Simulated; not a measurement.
**CH₆OSi₂: single points with varied inputs**

Aim: run CH₆OSi₂ under a spread of inputs, and see what each costs and gives.

Program: an electronic-structure code, Gaussian basis. Level of theory: the settings change from run to run. These are calculated values, not measurements.

## Step 1: The relaxed structure

An earlier PBE0-D4 in a triple-zeta def2 set relaxation fixed the geometry.

SMILES `C1O[SiH2][SiH2]1`, 10 atoms, charge 0, spin multiplicity 1.

Atoms are counted from 1 here; the program's logs count them from 0.

Bond lengths: C1–O2 1.445 Å, C1–Si4 1.927 Å, C1–H5 1.094 Å, C1–H6 1.094 Å, O2–Si3 1.673 Å, Si3–Si4 2.323 Å, Si3–H7 1.489 Å, Si3–H8 1.489 Å, Si4–H9 1.488 Å, Si4–H10 1.488 Å. Angles: O2–C1–Si4 101.1°, O2–C1–H5 109.5°, O2–C1–H6 109.5°, Si4–C1–H5 114.2°, Si4–C1–H6 114.2°, H5–C1–H6 108.0°, C1–O2–Si3 106.9°, O2–Si3–Si4 80.2°, O2–Si3–H7 112.3°, O2–Si3–H8 112.3°, Si4–Si3–H7 120.8°, Si4–Si3–H8 120.8°, H7–Si3–H8 107.4°, C1–Si4–Si3 71.7°, C1–Si4–H9 115.1°, C1–Si4–H10 115.1°, Si3–Si4–H9 120.7°, Si3–Si4–H10 120.7° and more.

## Step 2: HF/x2c-TZVPPall

Contents of in.yaml:

```yaml
crystal:
  periodic: [false, false, false]
  atoms:
    - {symbol: C, position_ang: [-0.792505, 0.706380, -0.635658]}
    - {symbol: O, position_ang: [-0.791142, -0.706253, -0.941190]}
    - {symbol: Si, position_ang: [0.361715, -1.416636, 0.041768]}
    - {symbol: Si, position_ang: [0.567906, 0.793318, 0.727050]}
    - {symbol: H, position_ang: [-0.558225, 1.276212, -1.539582]}
    - {symbol: H, position_ang: [-1.787961, 1.005781, -0.294954]}
    - {symbol: H, position_ang: [1.444037, -2.075611, -0.740450]}
    - {symbol: H, position_ang: [-0.222688, -2.443747, 0.947856]}
    - {symbol: H, position_ang: [0.090363, 1.219078, 2.070086]}
    - {symbol: H, position_ang: [1.771602, 1.590379, 0.368074]}
basis:
  gaussian: {orbitals: x2c-TZVPPall}
hamiltonian: {xc: {name: HF}}
output: {forces: true}
```

The run is started by

```bash
$ dft run in.yaml --threads 2 --pin off --events-out ev --progress --plain --max-ram 4352MiB
```

Log (excerpt; [...] marks lines left out):

```text
Functional definition: HF
  name "HF"
  cite "Fock, Z. Phys. 61, 126 (1930) doi:10.1007/BF01340294"
  parent pbe
[...]
1467 factors; their error is unknown
[...]
mean field -18923.43082720 eV, -695.4232561375 hartree, gradient 2.6e-5 eV, S^2 0.000000; 0 other end points of the search recorded, 0 dependent functions left out
[...]
reference -18923.43082720 eV, -695.4232561375 hartree; 24, 24 occupied and 206, 206 virtual orbitals, 1467 factors
Total energy: -18923.43082720 eV, -695.4232561375 hartree
Relativity: scalar
Atom 0 at    -0.792505     0.706380    -0.635658 Å, force    -0.345268     0.160742    -0.305868 eV/Å
Atom 1 at    -0.791142    -0.706253    -0.941190 Å, force     0.580521     0.153149     0.605278 eV/Å
Atom 2 at     0.361715    -1.416636     0.041768 Å, force    -0.361099    -0.272532    -0.415130 eV/Å
Atom 3 at     0.567906     0.793318     0.727050 Å, force     0.124344     0.195434     0.165382 eV/Å
Atom 4 at    -0.558225     1.276212    -1.539582 Å, force    -0.122021    -0.237681     0.301253 eV/Å
Atom 5 at    -1.787961     1.005781    -0.294954 Å, force     0.340384    -0.135964    -0.166565 eV/Å
Atom 6 at     1.444037    -2.075611    -0.740450 Å, force    -0.187875     0.112061     0.129308 eV/Å
Atom 7 at    -0.222688    -2.443747     0.947856 Å, force     0.095855     0.174396    -0.157652 eV/Å
Atom 8 at     0.090363     1.219078     2.070086 Å, force     0.069496    -0.045630    -0.211618 eV/Å
Atom 9 at     1.771602     1.590379     0.368074 Å, force    -0.194338    -0.103975     0.055612 eV/Å
Dipole moment:     0.150870     0.227725     0.198294 e Å
```

Run time: 7 s. Hardware: 2 threads of Arm Neoverse V1, shared host; peak memory 0.64 GiB.

Largest force 0.853 eV/Å, dipole 1.62 D.

## Step 3: r2SCAN50/cc-pVTZ

This run has atoms shaken by 0.03 Å.

Contents of in.yaml:

```yaml
crystal:
  periodic: [false, false, false]
  atoms:
    - {symbol: C, position_ang: [-0.870022, 0.675987, -0.630409]}
    - {symbol: O, position_ang: [-0.771153, -0.711059, -0.973564]}
    - {symbol: Si, position_ang: [0.353100, -1.462592, 0.043396]}
    - {symbol: Si, position_ang: [0.535390, 0.775977, 0.755206]}
    - {symbol: H, position_ang: [-0.528611, 1.267659, -1.528310]}
    - {symbol: H, position_ang: [-1.748871, 1.041959, -0.290729]}
    - {symbol: H, position_ang: [1.477710, -2.112659, -0.752247]}
    - {symbol: H, position_ang: [-0.202793, -2.449866, 0.990632]}
    - {symbol: H, position_ang: [0.062041, 1.191598, 2.027603]}
    - {symbol: H, position_ang: [1.732346, 1.586063, 0.386268]}
basis:
  gaussian: {orbitals: cc-pVTZ}
hamiltonian: {xc: {name: r2SCAN50}}
```

Same command.

Log (excerpt; [...] marks lines left out):

```text
Functional definition: r2SCAN50
  name "r2SCAN50"
  cite "Bursch, Neugebauer, Ehlert & Grimme, J. Chem. Phys. 156, 134105 (2022) doi:10.1063/5.0086040"
  cite "Furness, Kaplan, Ning, Perdew & Sun, J. Phys. Chem. Lett. 11, 8208 (2020) doi:10.1021/acs.jpclett.0c02405"
  cite "Furness, Kaplan, Ning, Perdew & Sun, J. Phys. Chem. Lett. 11, 9248 (2020) doi:10.1021/acs.jpclett.0c03077"
  parent r2scan
[...]
1362 factors; their error is unknown
[...]
mean field -18934.05589367 eV, -695.8137201283 hartree, gradient 4.3e-5 eV, S^2 0.000000; 0 other end points of the search recorded, 0 dependent functions left out
reference -18934.05590131 eV, -695.8137204092 hartree; 24, 24 occupied and 188, 188 virtual orbitals, 1362 factors
Total energy: -18934.05590131 eV, -695.8137204092 hartree
```

Run time: 7 s. Hardware: 2 threads of Arm Neoverse V1, shared host.

## Step 4: PBE0-DH/ANO-RCC-VTZP

Set apart from the defaults: charge +1, multiplicity 2, atoms shaken by 0.03 Å, relativity set to none.

Contents of in.yaml:

```yaml
crystal:
  periodic: [false, false, false]
  atoms:
    - {symbol: C, position_ang: [-0.822518, 0.710910, -0.612773]}
    - {symbol: O, position_ang: [-0.745336, -0.737206, -0.935646]}
    - {symbol: Si, position_ang: [0.346653, -1.433580, 0.049208]}
    - {symbol: Si, position_ang: [0.623815, 0.776958, 0.751450]}
    - {symbol: H, position_ang: [-0.550694, 1.304637, -1.607384]}
    - {symbol: H, position_ang: [-1.791822, 0.986364, -0.261694]}
    - {symbol: H, position_ang: [1.430512, -2.098382, -0.759314]}
    - {symbol: H, position_ang: [-0.231975, -2.419983, 0.982212]}
    - {symbol: H, position_ang: [0.096882, 1.205144, 2.054396]}
    - {symbol: H, position_ang: [1.746131, 1.600400, 0.354281]}
basis:
  gaussian: {orbitals: ANO-RCC-VTZP}
total_charge: 1
magnetization: {spin_polarized: true, initial_magnetization: 1}
hamiltonian: {xc: {name: PBE0-DH}, pseudopotentials: {relativity: none}}
output: {forces: true}
```

The command is unchanged.

Log (excerpt; [...] marks lines left out):

```text
Functional definition: PBE0-DH
  name "PBE0-DH"
  cite "Brémond & Adamo, J. Chem. Phys. 135, 024106 (2011) doi:10.1063/1.3604569"
  cite "Perdew, Burke & Ernzerhof, Phys. Rev. Lett. 77, 3865 (1996) doi:10.1103/PhysRevLett.77.3865"
[...]
1226 factors; integrals over basis functions are off by at most 9.1e-4 eV
[...]
mean field -18907.70471073 eV, -694.8453320169 hartree, gradient 4.9e-6 eV, S^2 0.758261; 6 other end points of the search recorded, 0 dependent functions left out
12 core orbitals not correlated: weight in the atoms' cores, before any rotation towards them, 1.000 or more for the frozen orbitals, at most 0.000 for the correlated occupied ones
reference -18907.70473650 eV, -694.8453329639 hartree; 12, 11 occupied and 188, 189 virtual orbitals, 1226 factors
second order -21.05564479 eV of doubles, -0.00000000 eV of singles
[...]
WARN: the results are in doubt because the basis set is contracted for relativity, which is off
[...]
Atom 0 at    -0.822518     0.710910    -0.612773 Å, force     2.293990    -1.118812    -2.282345 eV/Å
Atom 1 at    -0.745336    -0.737206    -0.935646 Å, force    -0.686814     1.010507    -0.040915 eV/Å
Atom 2 at     0.346653    -1.433580     0.049208 Å, force    -0.719589    -2.796964    -2.197761 eV/Å
Atom 3 at     0.623815     0.776958     0.751450 Å, force    -1.131854     3.462945     0.319993 eV/Å
Atom 4 at    -0.550694     1.304637    -1.607384 Å, force    -0.273095    -1.138293     2.364664 eV/Å
Atom 5 at    -1.791822     0.986364    -0.261694 Å, force    -0.566556     0.018470     0.508359 eV/Å
Atom 6 at     1.430512    -2.098382    -0.759314 Å, force     0.125594     0.692670     0.495231 eV/Å
Atom 7 at    -0.231975    -2.419983     0.982212 Å, force     0.022220     0.471126     0.628019 eV/Å
Atom 8 at     0.096882     1.205144     2.054396 Å, force     0.169075    -0.427884     0.344972 eV/Å
Atom 9 at     1.746131     1.600400     0.354281 Å, force     0.767028    -0.173767    -0.140217 eV/Å
Dipole moment:     0.337179     0.231230     0.396393 e Å
In doubt: the basis set is contracted for relativity, which is off
```

Run time: 1.7 min. Hardware: 2 threads of Arm Neoverse V1, shared host; peak memory 1.1 GiB.

Largest force 3.657 eV/Å, ⟨S²⟩ 0.758. The log holds a warning on this run.

## Step 5: RPBE/pcseg-2

Set apart from the defaults: charge -1, multiplicity 2, restricted open-shell orbitals, atoms shaken by 0.03 Å, D4 dispersion, the search for lower states set to full.

Contents of in.yaml:

```yaml
crystal:
  periodic: [false, false, false]
  atoms:
    - {symbol: C, position_ang: [-0.796219, 0.675036, -0.697361]}
    - {symbol: O, position_ang: [-0.773673, -0.722941, -0.879720]}
    - {symbol: Si, position_ang: [0.370799, -1.416892, 0.017356]}
    - {symbol: Si, position_ang: [0.565063, 0.823870, 0.715514]}
    - {symbol: H, position_ang: [-0.622123, 1.316545, -1.539774]}
    - {symbol: H, position_ang: [-1.800371, 1.018093, -0.285306]}
    - {symbol: H, position_ang: [1.414695, -2.017286, -0.690316]}
    - {symbol: H, position_ang: [-0.163722, -2.437583, 0.981305]}
    - {symbol: H, position_ang: [0.101827, 1.203011, 2.104741]}
    - {symbol: H, position_ang: [1.757134, 1.585144, 0.370699]}
basis:
  gaussian: {orbitals: pcseg-2}
total_charge: -1
magnetization: {spin_polarized: false, initial_magnetization: 1}
hamiltonian: {xc: {name: RPBE}, dispersion: d4}
scf: {lower_state_search: full}
output: {forces: true}
```

Launched as before.

Log (excerpt; [...] marks lines left out):

```text
Functional definition: RPBE
  name "RPBE"
  cite "Hammer, Hansen & Nørskov, Phys. Rev. B 59, 7413 (1999) doi:10.1103/PhysRevB.59.7413"
  cite "Perdew, Burke & Ernzerhof, Phys. Rev. Lett. 77, 3865 (1996) doi:10.1103/PhysRevLett.77.3865"
[...]
1142 factors; their error is unknown
[...]
mean field -18936.08081125 eV, -695.8881344767 hartree, gradient 5.3e-6 eV, S^2 0.750000; 12 other end points of the search recorded, 0 dependent functions left out
[...]
reference -18936.08086683 eV, -695.8881365194 hartree; 25, 24 occupied and 187, 188 virtual orbitals, 1142 factors
Total energy: -18937.04652157 eV, -695.9236236765 hartree
Atom 0 at    -0.796219     0.675036    -0.697361 Å, force    -0.806491     1.768858     2.684511 eV/Å
Atom 1 at    -0.773673    -0.722941    -0.879720 Å, force    -2.157289    -0.573001    -2.613080 eV/Å
Atom 2 at     0.370799    -1.416892     0.017356 Å, force     0.595028    -1.330165     2.710938 eV/Å
Atom 3 at     0.565063     0.823870     0.715514 Å, force    -0.875726     0.882994     0.152015 eV/Å
Atom 4 at    -0.622123     1.316545    -1.539774 Å, force     0.393505     0.174229    -1.141712 eV/Å
Atom 5 at    -1.800371     1.018093    -0.285306 Å, force     0.623815    -0.308458    -0.277013 eV/Å
Atom 6 at     1.414695    -2.017286    -0.690316 Å, force     1.580388    -1.029220    -1.274573 eV/Å
Atom 7 at    -0.163722    -2.437583     0.981305 Å, force    -0.143887    -0.167862    -0.027886 eV/Å
Atom 8 at     0.101827     1.203011     2.104741 Å, force     0.040486     0.047447    -0.108777 eV/Å
Atom 9 at     1.757134     1.585144     0.370699 Å, force     0.750170     0.535178    -0.104423 eV/Å
Dipole moment:     0.019948     0.109161    -0.035441 e Å
```

It took 33 s on 2 threads of Arm Neoverse V1, shared host; peak memory 0.58 GiB.

Largest force 3.437 eV/Å.

## Step 6: PBE0/6-31G

Set apart from the defaults: atoms shaken by 0.03 Å, D3(BJ) dispersion.

Contents of in.yaml:

```yaml
crystal:
  periodic: [false, false, false]
  atoms:
    - {symbol: C, position_ang: [-0.790864, 0.616107, -0.665547]}
    - {symbol: O, position_ang: [-0.840022, -0.718998, -0.900891]}
    - {symbol: Si, position_ang: [0.359929, -1.444716, 0.022063]}
    - {symbol: Si, position_ang: [0.541795, 0.792642, 0.720460]}
    - {symbol: H, position_ang: [-0.489247, 1.301466, -1.512667]}
    - {symbol: H, position_ang: [-1.777901, 1.076388, -0.316639]}
    - {symbol: H, position_ang: [1.462298, -2.084780, -0.695581]}
    - {symbol: H, position_ang: [-0.281545, -2.450725, 0.931248]}
    - {symbol: H, position_ang: [0.035279, 1.232025, 2.038462]}
    - {symbol: H, position_ang: [1.770523, 1.603873, 0.342553]}
basis:
  gaussian: {orbitals: 6-31G}
hamiltonian: {xc: {name: PBE0}, dispersion: d3bj}
output: {forces: true}
```

The command is unchanged.

Log (excerpt; [...] marks lines left out):

```text
Functional definition: PBE0
  name "PBE0"
  cite "Adamo & Barone, J. Chem. Phys. 110, 6158 (1999) doi:10.1063/1.478522"
  cite "Perdew, Burke & Ernzerhof, Phys. Rev. Lett. 77, 3865 (1996) doi:10.1103/PhysRevLett.77.3865"
  parent pbe
[...]
674 factors; integrals over basis functions are off by at most 1.9e-4 eV
[...]
mean field -18922.14786517 eV, -695.3761081524 hartree, gradient 3.9e-5 eV, S^2 0.000000; 0 other end points of the search recorded, 0 dependent functions left out
[...]
reference -18922.14789247 eV, -695.3761091559 hartree; 24, 24 occupied and 32, 32 virtual orbitals, 674 factors
Total energy: -18922.34439363 eV, -695.3833304404 hartree
Atom 0 at    -0.790864     0.616107    -0.665547 Å, force    -1.333814     5.617935     0.244076 eV/Å
Atom 1 at    -0.840022    -0.718998    -0.900891 Å, force    -1.789533    -1.963791    -2.393076 eV/Å
Atom 2 at     0.359929    -1.444716     0.022063 Å, force     1.271047    -1.327956     2.177513 eV/Å
Atom 3 at     0.541795     0.792642     0.720460 Å, force     0.879142     0.172318     0.111626 eV/Å
Atom 4 at    -0.489247     1.301466    -1.512667 Å, force    -0.278952    -1.086623     0.202875 eV/Å
Atom 5 at    -1.777901     1.076388    -0.316639 Å, force     0.895157    -0.879556    -0.452320 eV/Å
Atom 6 at     1.462298    -2.084780    -0.695581 Å, force     0.524652    -0.314921    -0.517493 eV/Å
Atom 7 at    -0.281545    -2.450725     0.931248 Å, force     0.090418    -0.131761     0.068941 eV/Å
Atom 8 at     0.035279     1.232025     2.038462 Å, force    -0.076208     0.067673     0.447474 eV/Å
Atom 9 at     1.770523     1.603873     0.342553 Å, force    -0.181908    -0.153317     0.110384 eV/Å
Dipole moment:     0.281163     0.167287     0.243144 e Å
```

Wall time 1.6 s (2 threads of Arm Neoverse V1, shared host).

Largest force 5.779 eV/Å, dipole 1.96 D.

[end of part 1 of 2]
